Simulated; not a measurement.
**Ba2PdO3: properties at the relaxed cell**

The task, for Ba2PdO3: compare with the cell as listed and measure the bulk modulus from energies at several volumes.

Program: an electronic-structure code. Level of theory: DFT PBEsol, scalar-relativistic, plane waves, PAW. These are calculated values, not measurements.

## Step 1: Starting point

It takes space group Immm (No. 71, orthorhombic). Conventional cell: a = 3.810 Å, b = 4.065 Å, c = 13.153 Å, α = 90.00°, β = 90.00°, γ = 90.00°. Ba (site symmetry mm2) has 7 O at 2.62 to 2.79 Å in its first shell of neighbours. Pd (site symmetry mmm) is surrounded by 4 O at 2.03 to 2.04 Å. O (site symmetry mmm) is surrounded by 2 Pd at 2.03 Å and 4 Ba at 2.70 Å. O (site symmetry mm2) has 1 Pd at 2.04 Å and 5 Ba at 2.62 to 2.79 Å in its first shell of neighbours.

As a file:

```
Ba Pd O
1.0
    -1.90514    2.03229    6.57640
     1.90514   -2.03229    6.57640
     1.90514    2.03229   -6.57640
Ba Pd O
2 1 3
Direct
  0.64554 0.64554 0.00000
  0.35446 0.35446 0.00000
  0.00000 0.00000 0.00000
  0.50000 0.00000 0.50000
  0.84476 0.84476 0.00000
  0.15524 0.15524 0.00000
```

It is the result of an earlier relaxation at this level (volume 16.98 Å³/atom; gap on the mesh: none (metal)).

## Step 2: The cell as listed, for comparison

input.yaml reads:

```yaml
crystal:
  lattice:
    - [-1.9181, 2.04, 6.6675]
    - [1.9181, -2.04, 6.6675]
    - [1.9181, 2.04, -6.6675]
  atoms:
    - { symbol: Ba, position: [0.6461, 0.6461, 0.0] }
    - { symbol: Ba, position: [0.3539, 0.3539, 0.0] }
    - { symbol: Pd, position: [0.0, 0.0, 0.0] }
    - { symbol: O, position: [0.5, 0.0, 0.5] }
    - { symbol: O, position: [0.8481, 0.8481, 0.0] }
    - { symbol: O, position: [0.1519, 0.1519, 0.0] }
basis:
  ecutwfc: 420
kpoints:
  mp_grid: { grid: [12, 12, 12] }
hamiltonian:
  xc: pbesol
scf:
  occupations: { method: gaussian, width: 0.1 }
output:
  forces: true
  stress: true
  eigenvalues: true
  populations: true
```

Started as:

```sh
$ dft run input.yaml --threads 1 --pin off --max-ram 2560MiB --backend cpu --events-out ev --progress --plain --runs-dir out
```

What it wrote (excerpt; [...] marks lines left out):

```text
[...]
SCF converged after 9 iterations
Free energy (F): -20319.029639 eV
[...]
E sigma→0 (E₀):  -20319.027559 eV
Entropy (-TS):   -0.004159 eV (-0.693 meV/atom)
Fermi energy:    10.899017 eV
[...]
--- Forces (eV/Å), atoms counted from 1 ---
  atom   1  Ba     0.00000000     0.00000000    -0.17209606
  atom   2  Ba     0.00000000     0.00000000     0.17209606
  atom   3  Pd     0.00000000     0.00000000     0.00000000
  atom   4  O      0.00000000     0.00000000    -0.00000000
  atom   5  O      0.00000000     0.00000000    -0.41278008
  atom   6  O      0.00000000     0.00000000     0.41278008
[...]
--- Stress (GPa, compression-positive) ---
       -2.190022       0.000000       0.000000
        0.000000      -1.776267       0.000000
        0.000000       0.000000      -1.681511
  P = ⅓ Tr σ = -1.8826 GPa (-18.826 kbar)
--- Band table (eV; the first three rows and the last of 280) ---
[...]
--- Löwdin populations: 6 sites ---
  site symbol       q [e]
     0     Ba      8.3457
     1     Ba      8.3457
     2     Pd     16.8084
     3      O      7.1381
     4      O      7.1828
     5      O      7.1828
  spilling = 0.017797 (of n_electrons = 56.000000)
```

Run time: 90 s. Hardware: 1 thread of Arm Neoverse V1, shared host; peak memory 0.85 GiB.

Per atom:

| atom | Löwdin electrons |
| --- | --- |
| Ba1 | 8.35 |
| Ba2 | 8.35 |
| Pd3 | 16.81 |
| O4 | 7.14 |
| O5 | 7.18 |
| O6 | 7.18 |

The Löwdin counts miss 1.00 of the 56 electrons, which the atomic orbitals do not span, so they are no charges.

## Step 3: The listed cell with its atoms relaxed

Edit input.yaml of step 2 so:

```diff
@@ -24,2 +24,5 @@
   eigenvalues: true
-  populations: true
+relax:
+  adjacent_minimum: "off"
+  f_tol: 0.01
+  max_steps: 40
```

Started as:

```sh
$ dft run input.yaml --threads 1 --pin off --max-ram 2560MiB --backend cpu --events-out ev --progress --plain --runs-dir out
```

What it wrote (excerpt; [...] marks lines left out):

```text
Warning: output.stress: scf.convergence.dr2_threshold = 1e-7 eV (the SCF's general default) is looser than the 6e-10 eV advised for a printed stress (1e-10 eV for each atom of the cell: 6). What an SCF threshold leaves in a stress goes as its square root, and in the free energy as the [...]
Warning: RAYON_NUM_THREADS=1 ignored (pool sized by the plan → 1); use --threads N
[...]
Pseudopotentials: kind: paw
Pseudopotential: Ba, paw, valence charge 10, recommended cutoff 420 eV (normal), Ba.paw
Pseudopotential: Pd, paw, valence charge 18, recommended cutoff 420 eV (normal), Pd.paw
[...]
--- Relaxed structure (5 steps of the walk, 4 accepted, 0 SCFs on fresh bases) ---
  F+E_penalty+E_count = -20319.04367641 eV   max|allowed force component| = 9.828e-4 eV/Å
  atoms:
    - { symbol: Ba, position: [0.6450662377934526, 0.6450662377934526, 1.2834231281824121e-89] }
    - { symbol: Ba, position: [0.35493376220654743, 0.35493376220654743, 1.2834231281824121e-89] }
    - { symbol: Pd, position: [1.2834231281824121e-89, -1.8986329884554254e-158, 1.2834231281824121e-89] }
    - { symbol: O, position: [0.5, -1.8986329884554254e-158, 0.5] }
    - { symbol: O, position: [0.8459341504437546, 0.8459341504437546, -4.877007887093166e-89] }
    - { symbol: O, position: [0.15406584955624533, 0.15406584955624533, -2.5668462563648235e-90] }
```

Run time: 5.9 min. Hardware: 1 thread of Arm Neoverse V1, shared host; peak memory 0.9 GiB.

Relaxation path:

```
step  energy from step 1 (eV/cell)  largest force component (eV/Å)
   1                        0.0000                          0.4130
   2                        0.0786                          0.9957
   3                       -0.0101                          0.2161
   4                       -0.0140                          0.0178
   5                       -0.0140                          0.0010
```

Step 1 is the start. Step 2 was tried and not accepted.

## Step 4: The cell scaled to 0.97 of its volume

input.yaml reads:

```yaml
crystal:
  lattice:
    - [-1.8858943844, 2.011762683, 6.5099671778]
    - [1.8858943844, -2.011762683, 6.5099671778]
    - [1.8858943844, 2.011762683, -6.5099671778]
  atoms:
    - { symbol: Ba, position: [0.6455409361, 0.6455409361, 0.0] }
    - { symbol: Ba, position: [0.3544590639, 0.3544590639, 0.0] }
    - { symbol: Pd, position: [0.0, 0.0, 0.0] }
    - { symbol: O, position: [0.5, 0.0, 0.5] }
    - { symbol: O, position: [0.8447625048, 0.8447625048, 0.0] }
    - { symbol: O, position: [0.1552374952, 0.1552374952, 0.0] }
basis:
  ecutwfc: 420
kpoints:
  mp_grid: { grid: [12, 12, 12] }
hamiltonian:
  xc: pbesol
scf:
  occupations: { method: gaussian, width: 0.1 }
output:
  forces: true
  stress: true
  eigenvalues: true
  write_density: true
  write_potential: true
  elf: true
  volumetric_format: npy
relax:
  adjacent_minimum: "off"
  f_tol: 0.01
  max_steps: 30
  cell: { stress_tol: 0.1, fix: [volume] }
```

Started as:

```sh
$ dft run input.yaml --threads 1 --pin off --max-ram 2560MiB --backend cpu --events-out ev --progress --plain --runs-dir out
```

What it wrote:

```text
Warning: RAYON_NUM_THREADS=1 ignored (pool sized by the plan → 1); use --threads N
basis.fft_grid_basis auto: the FFT boxes are laid along the combinations [[1, -1, 0], [0, 1, 0], [0, 1, 1]] of the cell's own vectors, 5.515, 7.070 and 3.772 Å long. The dense box has 40×48×27 points. Along the cell's own vectors, as sized, it would have 48×48×48, 2.13 times as many. Of the 8 symmetry operations that the crystal satisfies within crystal.symmetry.tolerance (time reversal apart; of a slab, those that keep its plane) the dense box along the cell's own vectors carries 8, and the one as laid loses 6 of those. basis.fft_grid_basis: typed keeps the cell's own vectors: state it where this run's energies or levels are differenced outside the engine with another run's, or held beside a run that keeps those vectors. Those combinations have planes normal to reciprocal vector 3, as the cell's own vectors have. Each planar average written beside output.write_density, output.write_potential has a row for each plane of the box: 27. The volumetric files lie along those combinations, not along the cell's own vectors: a cube or XSF file states them, and fields.json those of NumPy files.
Engine: dft, aarch64-unknown-linux-gnu
Pseudopotentials: kind: paw
Pseudopotential: Ba, paw, valence charge 10, recommended cutoff 420 eV (normal), Ba.paw
Pseudopotential: Pd, paw, valence charge 18, recommended cutoff 420 eV (normal), Pd.paw
Pseudopotential: O, paw, valence charge 6, recommended cutoff 420 eV (normal), O.paw
Functional definition: PBEsol
  exchange = pbesol_x
  correlation = pbesol_c
Crystal: 6 atoms, lattice volume = 98.795 Å³
Basis set: ecut = 420 eV, 1941 PW (Γ), FFT grids on a1−a2, a2, a2+a3, exchange–correlation on 80×96×54 points (8 copies of the dense FFT grid, shifted against one another)
Bands: 34, of which v1, the nominal top of the filled ones, is band 28 counted from 1 (27 counted from 0)
Symmetry: 8 space group operations
Space group: Immm (ITA 71), of the structure as read, at distance tolerance 4.6e-5 Å
k-points: 280 of 1728
Non-local potential: Ba, projectors of the file, l = 0: 3, l = 1: 2, l = 2: 2, l = 3: 2
Non-local potential: Pd, projectors of the file, l = 0: 2, l = 1: 2, l = 2: 2, l = 3: 1
Non-local potential: O, projectors of the file, l = 0: 2, l = 1: 2, l = 2: 1
PAW form: soft (Blöchl's): semilocal exchange-correlation on the pseudo side does not see the compensation charge
PAW frozen core: Ba, regenerated for the run's functional, and the local potential with it (the file was generated under x = pbe(κ = 0.804, μ = 0.2195149727645171), c = pbe(β = 0.06672455060314922))
PAW frozen core: Pd, regenerated for the run's functional, and the local potential with it (the file was generated under x = pbe(κ = 0.804, μ = 0.2195149727645171), c = pbe(β = 0.06672455060314922))
PAW frozen core: O, regenerated for the run's functional, and the local potential with it (the file was generated under x = pbe(κ = 0.804, μ = 0.2195149727645171), c = pbe(β = 0.06672455060314922))
PAW one-centre angular grid: Ba, 194 points (default); XC on 64 Gauss nodes
PAW one-centre angular grid: Pd, 590 points (default); XC on 64 Gauss nodes
PAW one-centre angular grid: O, 110 points (default); XC on 64 Gauss nodes
Initial density: superposition of atomic densities (neutral atoms: chi_scale 0, normalization atom), corrected by the library's trained network
Initial wavefunctions: pseudopotential atomic-orbital guess
Functional: x = pbesol(κ = 0.804, μ = 0.12345679012345678), c = pbesol(β = 0.046)
SCF iter   1: F=—  HF=-20319.074020 eV  |F-HF|=—  |Δ(HF+E_count)|=         —  Δρ=1.41e-2  dr2=1.72e-1  ethr=1.77e-3  ⟨swp⟩=7.4  Hψ=43272  notcnv=0  defer=3
preconditioner: auto → Kerker (q_TF=auto, 2.482 Å⁻¹)  [metal: Δε(μ)=0.010 eV  Ē_g=11.295 eV  σ=0.100 eV  W_gap=0.05  n_scr=32 (ndim 8)  ℏωp=24.8 eV  f_vac=0.008  D(μ)=0.89/eV (n_scr^D=2)]
SCF iter   2: F=—  HF=-20319.036104 eV  |F-HF|=—  |Δ(HF+E_count)|=   3.79e-2  Δρ=4.44e-3  dr2=2.31e-2  ethr=3.08e-4  ⟨swp⟩=2.4  Hψ=19232  notcnv=0  defer=176
SCF iter   3: F=—  HF=-20319.031712 eV  |F-HF|=—  |Δ(HF+E_count)|=   4.39e-3  Δρ=1.21e-3  dr2=1.21e-3  ethr=4.13e-5  ⟨swp⟩=2.0  Hψ=13799  notcnv=0  defer=180
SCF iter   4: F=—  HF=-20319.031602 eV  |F-HF|=—  |Δ(HF+E_count)|=   1.10e-4  Δρ=3.85e-4  dr2=2.12e-4  ethr=2.16e-6  ⟨swp⟩=2.7  Hψ=16587  notcnv=0  defer=180
SCF iter   5: F=—  HF=-20319.031582 eV  |F-HF|=—  |Δ(HF+E_count)|=   1.97e-5  Δρ=1.40e-4  dr2=2.13e-5  ethr=3.79e-7  ⟨swp⟩=2.0  Hψ=15282  notcnv=0  defer=180
SCF iter   6: F=—  HF=-20319.031604 eV  |F-HF|=—  |Δ(HF+E_count)|=   2.19e-5  Δρ=4.26e-5  dr2=3.04e-6  ethr=3.81e-8  ⟨swp⟩=2.0  Hψ=16566  notcnv=0  defer=207
SCF iter   7: F=—  HF=-20319.031604 eV  |F-HF|=—  |Δ(HF+E_count)|=   4.48e-7  Δρ=1.32e-5  dr2=3.67e-7  ethr=5.43e-9  ⟨swp⟩=2.0  Hψ=13196  notcnv=0  defer=208
SCF iter   8: F=—  HF=-20319.031604 eV  |F-HF|=—  |Δ(HF+E_count)|=   7.40e-8  Δρ=5.93e-6  dr2=1.09e-7  ethr=1.79e-10  ⟨swp⟩=15.8  Hψ=76404  notcnv=0
SCF iter   9: F=-20319.031604 eV  HF=-20319.031604 eV  |F-HF|=5.01e-9  |Δ(HF+E_count)|=   6.88e-9  Δρ=2.21e-6  dr2=9.19e-9  ethr=1.79e-10  ⟨swp⟩=7.7  Hψ=58882  notcnv=0
SCF 1 converged in 9 iterations: F = -20319.031604 eV  dr2 = 9.19e-9
relax step   1: F+E_penalty+E_count = -20319.03160359 eV  Δ(F+E_penalty+E_count) = +0.000e0 eV  max|allowed force component| = 1.601e-1 eV/Å  Δτ_max = 0.0000 Å  P = +3.527 GPa  Ω = 98.795 Å³  fix = [volume]  reactions: volume +3.527 GPa  (9 SCF iters, dr2 threshold 1.00e-7 eV, accepted)
Basis set: ecut = 420 eV, 1937 PW (Γ), FFT grids on a1−a2, a2, a2+a3, exchange–correlation on 80×96×54 points (8 copies of the dense FFT grid, shifted against one another)
Initial density: handed on by an earlier stage of this run
Initial wavefunctions: those handed on with the density
iter 1 solved again at ethr=4.82e-5 eV; its pass at ethr=3.10e-3 eV (dr2=2.70e-2 eV) is discarded
SCF iter   1: F=—  HF=-20319.034714 eV  |F-HF|=—  |Δ(HF+E_count)|=         —  Δρ=3.21e-3  dr2=2.70e-2  ethr=4.82e-5  ⟨swp⟩=1.0  Hψ=47507  notcnv=0
preconditioner: auto → Kerker (q_TF=auto, 2.482 Å⁻¹)  [metal: Δε(μ)=0.010 eV  Ē_g=11.320 eV  σ=0.100 eV  W_gap=0.06  n_scr=24 (ndim 8)  ℏωp=24.8 eV  f_vac=0.005  D(μ)=0.82/eV (n_scr^D=2)]
SCF iter   2: F=—  HF=-20319.031574 eV  |F-HF|=—  |Δ(HF+E_count)|=   3.14e-3  Δρ=1.65e-3  dr2=1.27e-2  ethr=4.82e-5  ⟨swp⟩=1.6  Hψ=9685  notcnv=0
SCF iter   3: F=—  HF=-20319.028703 eV  |F-HF|=—  |Δ(HF+E_count)|=   2.87e-3  Δρ=5.86e-4  dr2=2.21e-3  ethr=2.27e-5  ⟨swp⟩=2.3  Hψ=13921  notcnv=0
SCF iter   4: F=—  HF=-20319.028186 eV  |F-HF|=—  |Δ(HF+E_count)|=   5.17e-4  Δρ=3.25e-4  dr2=2.33e-4  ethr=3.95e-6  ⟨swp⟩=2.2  Hψ=15101  notcnv=0
SCF iter   5: F=—  HF=-20319.028175 eV  |F-HF|=—  |Δ(HF+E_count)|=   1.14e-5  Δρ=1.01e-4  dr2=2.13e-5  ethr=4.16e-7  ⟨swp⟩=2.0  Hψ=16532  notcnv=0
SCF iter   6: F=—  HF=-20319.028177 eV  |F-HF|=—  |Δ(HF+E_count)|=   2.16e-6  Δρ=4.86e-5  dr2=2.12e-6  ethr=3.80e-8  ⟨swp⟩=2.0  Hψ=16948  notcnv=0
SCF iter   7: F=-20319.028177 eV  HF=-20319.028177 eV  |F-HF|=1.15e-7  |Δ(HF+E_count)|=   1.22e-7  Δρ=1.53e-5  dr2=3.25e-7  ethr=1.07e-9  ⟨swp⟩=13.6  Hψ=92755  notcnv=0
SCF 2 converged in 7 iterations: F = -20319.028177 eV  dr2 = 3.25e-7
  Residual-converged pass: ⟨swp⟩=1.1  Hψ=10674  notcnv=0  max |occ|·‖R‖ = 7.1e-9 eV (tolerance 1.0e-8 eV)  dr2=3.25e-7  dr2_onsite=1.35e-8  max |Δocc| = 2.6e-13
relax step   2: F+E_penalty+E_count = -20319.02817708 eV  Δ(F+E_penalty+E_count) = +3.427e-3 eV  max|allowed force component| = 2.793e-1 eV/Å  Δτ_max = 0.0269 Å  P = +3.105 GPa  Ω = 98.795 Å³  fix = [volume]  (7 SCF iters, dr2 threshold 6.00e-7 eV, rejected (line search))
iter 1 solved again at ethr=3.84e-5 eV; its pass at ethr=3.10e-3 eV (dr2=2.15e-2 eV) is discarded
SCF iter   1: F=—  HF=-20319.040080 eV  |F-HF|=—  |Δ(HF+E_count)|=         —  Δρ=3.09e-3  dr2=2.36e-2  ethr=3.84e-5  ⟨swp⟩=2.1  Hψ=46792  notcnv=0
preconditioner: auto → Kerker (q_TF=auto, 2.482 Å⁻¹)  [metal: Δε(μ)=0.010 eV  Ē_g=11.358 eV  σ=0.100 eV  W_gap=0.06  n_scr=32 (ndim 8)  ℏωp=24.8 eV  f_vac=0.006  D(μ)=0.84/eV (n_scr^D=2)]
SCF iter   2: F=—  HF=-20319.037372 eV  |F-HF|=—  |Δ(HF+E_count)|=   2.71e-3  Δρ=1.48e-3  dr2=1.03e-2  ethr=3.84e-5  ⟨swp⟩=1.0  Hψ=9520  notcnv=0
SCF iter   3: F=—  HF=-20319.035144 eV  |F-HF|=—  |Δ(HF+E_count)|=   2.23e-3  Δρ=5.72e-4  dr2=2.09e-3  ethr=1.84e-5  ⟨swp⟩=2.1  Hψ=13596  notcnv=0
SCF iter   4: F=—  HF=-20319.034652 eV  |F-HF|=—  |Δ(HF+E_count)|=   4.92e-4  Δρ=3.09e-4  dr2=2.03e-4  ethr=3.74e-6  ⟨swp⟩=2.1  Hψ=13861  notcnv=0
SCF iter   5: F=—  HF=-20319.034622 eV  |F-HF|=—  |Δ(HF+E_count)|=   3.00e-5  Δρ=8.58e-5  dr2=1.36e-5  ethr=3.63e-7  ⟨swp⟩=2.0  Hψ=16281  notcnv=0
SCF iter   6: F=—  HF=-20319.034642 eV  |F-HF|=—  |Δ(HF+E_count)|=   2.01e-5  Δρ=3.46e-5  dr2=1.34e-6  ethr=2.42e-8  ⟨swp⟩=2.0  Hψ=15416  notcnv=0
SCF iter   7: F=—  HF=-20319.034642 eV  |F-HF|=—  |Δ(HF+E_count)|=   3.02e-7  Δρ=1.50e-5  dr2=2.24e-7  ethr=2.39e-9  ⟨swp⟩=2.0  Hψ=17051  notcnv=0
SCF iter   8: F=—  HF=-20319.034642 eV  |F-HF|=—  |Δ(HF+E_count)|=  1.71e-10  Δρ=3.25e-6  dr2=1.42e-8  ethr=3.99e-10  ⟨swp⟩=2.0  Hψ=15777  notcnv=0
SCF iter   9: F=—  HF=-20319.034642 eV  |F-HF|=—  |Δ(HF+E_count)|=   1.77e-9  Δρ=1.50e-6  dr2=2.07e-9  ethr=2.53e-11  ⟨swp⟩=2.0  Hψ=17299  notcnv=0
SCF iter  10: F=—  HF=-20319.034642 eV  |F-HF|=—  |Δ(HF+E_count)|=  1.42e-10  Δρ=5.07e-7  dr2=3.42e-10  ethr=3.70e-12  ⟨swp⟩=2.0  Hψ=17374  notcnv=0
SCF iter  11: F=-20319.034642 eV  HF=-20319.034642 eV  |F-HF|=7.28e-12  |Δ(HF+E_count)|=  3.64e-11  Δρ=1.41e-7  dr2=2.99e-11  ethr=1.00e-12  ⟨swp⟩=7.8  Hψ=51188  notcnv=0
SCF 3 converged in 11 iterations: F = -20319.034642 eV  dr2 = 2.99e-11
relax step   3: F+E_penalty+E_count = -20319.03464213 eV  Δ(F+E_penalty+E_count) = -3.039e-3 eV  max|allowed force component| = 2.767e-2 eV/Å  Δτ_max = 0.0058 Å  P = +3.263 GPa  Ω = 98.795 Å³  energy of the carried Pulay correction = -4.182e-17 eV  fix = [volume]  reactions: volume +3.263 GPa  (11 SCF iters, accepted)
iter 1 solved again at ethr=1.55e-7 eV; its pass at ethr=3.10e-3 eV (dr2=8.69e-5 eV) is discarded
SCF iter   1: F=—  HF=-20319.034900 eV  |F-HF|=—  |Δ(HF+E_count)|=         —  Δρ=3.67e-4  dr2=7.27e-5  ethr=1.55e-7  ⟨swp⟩=2.6  Hψ=45013  notcnv=0
preconditioner: auto → Kerker (q_TF=auto, 2.482 Å⁻¹)  [metal: Δε(μ)=0.003 eV  Ē_g=11.346 eV  σ=0.100 eV  W_gap=0.01  n_scr=32 (ndim 8)  ℏωp=24.8 eV  f_vac=0.006  D(μ)=0.86/eV (n_scr^D=2)]
SCF iter   2: F=—  HF=-20319.034907 eV  |F-HF|=—  |Δ(HF+E_count)|=   7.04e-6  Δρ=1.59e-4  dr2=1.51e-5  ethr=1.30e-7  ⟨swp⟩=2.1  Hψ=15429  notcnv=0
SCF iter   3: F=—  HF=-20319.034905 eV  |F-HF|=—  |Δ(HF+E_count)|=   2.35e-6  Δρ=3.64e-5  dr2=2.48e-6  ethr=2.70e-8  ⟨swp⟩=2.4  Hψ=16592  notcnv=0
SCF iter   4: F=—  HF=-20319.034904 eV  |F-HF|=—  |Δ(HF+E_count)|=   4.93e-7  Δρ=1.11e-5  dr2=4.86e-7  ethr=4.43e-9  ⟨swp⟩=2.5  Hψ=14679  notcnv=0
iter 5 did not close the SCF: its close was put off for the readings that it lacked (scf_convergence_deferred on its scf_iter line)
SCF iter   5: F=-20319.034904 eV  HF=-20319.034904 eV  |F-HF|=6.53e-8  |Δ(HF+E_count)|=   8.16e-8  Δρ=5.58e-6  dr2=9.49e-8  ethr=8.67e-10  ⟨swp⟩=2.5  Hψ=16070  notcnv=0
SCF iter   6: F=-20319.034904 eV  HF=-20319.034904 eV  |F-HF|=6.04e-9  |Δ(HF+E_count)|=   1.10e-8  Δρ=2.41e-6  dr2=1.09e-8  ethr=1.69e-10  ⟨swp⟩=7.6  Hψ=64263  notcnv=0
SCF 4 converged in 6 iterations: F = -20319.034904 eV  dr2 = 1.09e-8
relax step   4: F+E_penalty+E_count = -20319.03490434 eV  Δ(F+E_penalty+E_count) = -2.622e-4 eV  max|allowed force component| = 4.943e-3 eV/Å  Δτ_max = 0.0014 Å  P = +3.176 GPa  Ω = 98.795 Å³  energy of the carried Pulay correction = -1.673e-16 eV  fix = [volume]  reactions: volume +3.176 GPa  (6 SCF iters, dr2 threshold 1.56e-7 eV, accepted)
Step cancelled. What follows is not a result of the run: it is the report of the last solve that finished, which converged after 6 SCF iterations.
Free energy (F): -20319.034904 eV
Harris-Foulkes:  -20319.034904 eV  (|F-HF|=6.04e-9)
Internal energy: -20319.030631 eV  (E = F + TS)
E sigma→0 (E₀):  -20319.032768 eV
Entropy (-TS):   -0.004273 eV (-0.712 meV/atom)
Fermi energy:    11.635045 eV
--- Per-component energies (eV) ---
  E_band       = -239.317173
  E_kinetic    = 1379.958962
  E_local      = -4609.467450  (includes V_loc(G=0)·N_el)
  E_nonlocal   = 482.015619
  E_hartree    = 1892.697291
  E_xc         = -724.291023
  E_vxc        = -768.637617  (∫ρ·V_xc dr)
  E_paw        = -14421.626582  (= ΣΔE_a)
  E_vpaw       = -508.589592  (= ΣTr[D̂ρ^β])
  E_aug_tail   = 0.007392  (compensation charges beyond the density's cutoff)
  E_ewald      = -4319.036094
  E_core_change = 0.711254  (= ΣΔE_core)
  E_smearing   = -0.004273  (= −TS)
  E_closure    = -0.000000  (closes the sum)
  Σ components = -20319.034904   (vs F -20319.034904, Δ=0.00e0)
--- Forces (eV/Å), atoms counted from 1 ---
  atom   1  Ba     0.00000000     0.00000000    -0.00471746
  atom   2  Ba     0.00000000     0.00000000     0.00471746
  atom   3  Pd     0.00000000     0.00000000     0.00000000
  atom   4  O      0.00000000     0.00000000    -0.00000000
  atom   5  O      0.00000000     0.00000000     0.00494271
  atom   6  O      0.00000000     0.00000000    -0.00494271
  max |Σ_I F_I| component: 1.73e-18 eV/Å
--- Stress (GPa, compression-positive) ---
        2.732976       0.000000       0.000000
        0.000000       2.816595       0.000000
        0.000000       0.000000       2.755431
  P = ⅓ Tr σ = 2.7683 GPa (27.683 kbar)
--- Band table (eV; the first three rows and the last of 280) ---
  k-point 0: bands = ["-73.0837", "-39.0728", "-39.0397", "-38.3845", "-14.5952", "-14.2868", "-6.6132", "-5.3730", "-5.2391", "-0.0883", "0.2199", "0.5705", "0.5833", "0.7782", "0.8260", "6.8890", "7.6484", "8.0115", "8.0719", "8.3548", "8.6004", "8.8294", "8.9838", "9.5231", "9.7246", "9.9223", "10.6934", "10.8931", "11.7041", "14.0477", "14.3004", "15.6129", "16.6888", "17.1989"]
  k-point 1: bands = ["-73.0837", "-39.0730", "-39.0397", "-38.3848", "-14.5709", "-14.2787", "-6.5861", "-5.4225", "-5.2827", "-0.1027", "0.2385", "0.5780", "0.5830", "0.8098", "0.8219", "6.8357", "7.3023", "7.6213", "8.2769", "8.3018", "8.3323", "8.9215", "9.2764", "9.5479", "9.6288", "9.8356", "10.6152", "10.8443", "12.0466", "14.2920", "14.4399", "15.9494", "16.8970", "17.0645"]
  k-point 2: bands = ["-73.0836", "-39.0737", "-39.0396", "-38.3856", "-14.5052", "-14.2578", "-6.5149", "-5.5256", "-5.3696", "-0.1389", "0.0980", "0.5360", "0.6797", "0.8185", "0.8559", "6.4652", "6.8081", "7.1680", "7.9785", "8.1282", "8.5009", "8.9006", "9.1774", "9.7958", "9.8106", "9.9048", "10.5430", "10.8107", "12.7369", "14.8287", "14.9219", "16.6252", "16.8793", "17.1111"]
  k-point 279: bands = ["-73.0837", "-39.0727", "-39.0397", "-38.3845", "-14.5105", "-14.3783", "-6.6277", "-5.4261", "-5.1239", "-0.0785", "0.1688", "0.4569", "0.6325", "0.7531", "0.9272", "6.6158", "7.6662", "7.9529", "8.2295", "8.4603", "8.6310", "8.6946", "8.9845", "9.2492", "9.9115", "9.9588", "10.8191", "11.0049", "11.5242", "13.7480", "15.3802", "16.0487", "16.1864", "16.4967"]
End of that report.
Error: SIGTERM received: cancelled by the caller after 4 completed ionic steps
```

Wall time 6.5 min (1 thread of Arm Neoverse V1, shared host).

It was stopped at the time limit.

(Continued in part 2 of 2.)
